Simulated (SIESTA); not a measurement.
## Si under changes of volume

One of the cells (15.249 Å³/atom); the others are scaled copies at fixed shape and fractional positions:

```
Si
1.0
    -2.38708    2.38708    1.33807
     2.38708   -2.38708    1.33807
     2.38708    2.38708   -1.33807
Si
2
Direct
  0.50000 0.50000 0.00000
  0.25000 0.75000 0.50000
```

This isn't the form of Si at room conditions, which is diamond.

```yaml
Program: SIESTA 5.4.2
Functional: PBE
Potentials_or_basis: PseudoDojo 0.4 standard (PBE files)
Basis: DZP (energy shift 0.002 Ry)
Grid_cutoff: 500 Ry
Energy_shift: 0.002 Ry
k_mesh: 11 × 11 × 11
Occupations: fermi-dirac, width 0.05 eV
Spin: no spin polarisation
```

```csv
volume (Å³/atom),energy over the lowest point (meV/atom),pressure (GPa)
14.053,52.60,12.7
14.352,31.80,9.6
14.651,?,?
15.249,1.33,1.8
15.548,0.00,-0.3
15.847,2.31,-2.1
```

What does the run at 14.651 Å³/atom give?

Energy over the lowest point 16.68 meV/atom; pressure 6.7 GPa.

Worked out: A Birch-Murnaghan fit of order 3 (a polynomial in V^(-2/3)) to the other rows has its minimum at 15.50 Å³/atom with B0 = V·E''(V) = 103 GPa and B' = 4.8 at fixed shape and positions, which overstates the stiffness. It gives 16.72 meV/atom at 14.651 Å³/atom, against the run's 16.68, and -dE/dV = 6.7 GPa, against 6.7.

Energies are extrapolated to zero smearing.

Caveats: the basis of atomic orbitals isn't converged, which shifts pressures, moduli and gaps.

Timing: 6 timed runs behind this (PBE single point; inputs of 2 atoms) needed 66 to 76 s of wall time each (median 69 s), on one thread of Arm Neoverse V2. Launch command of the longest: `siesta < Si.fdf > Si.out 2>&1`. The hosts were shared with other jobs.
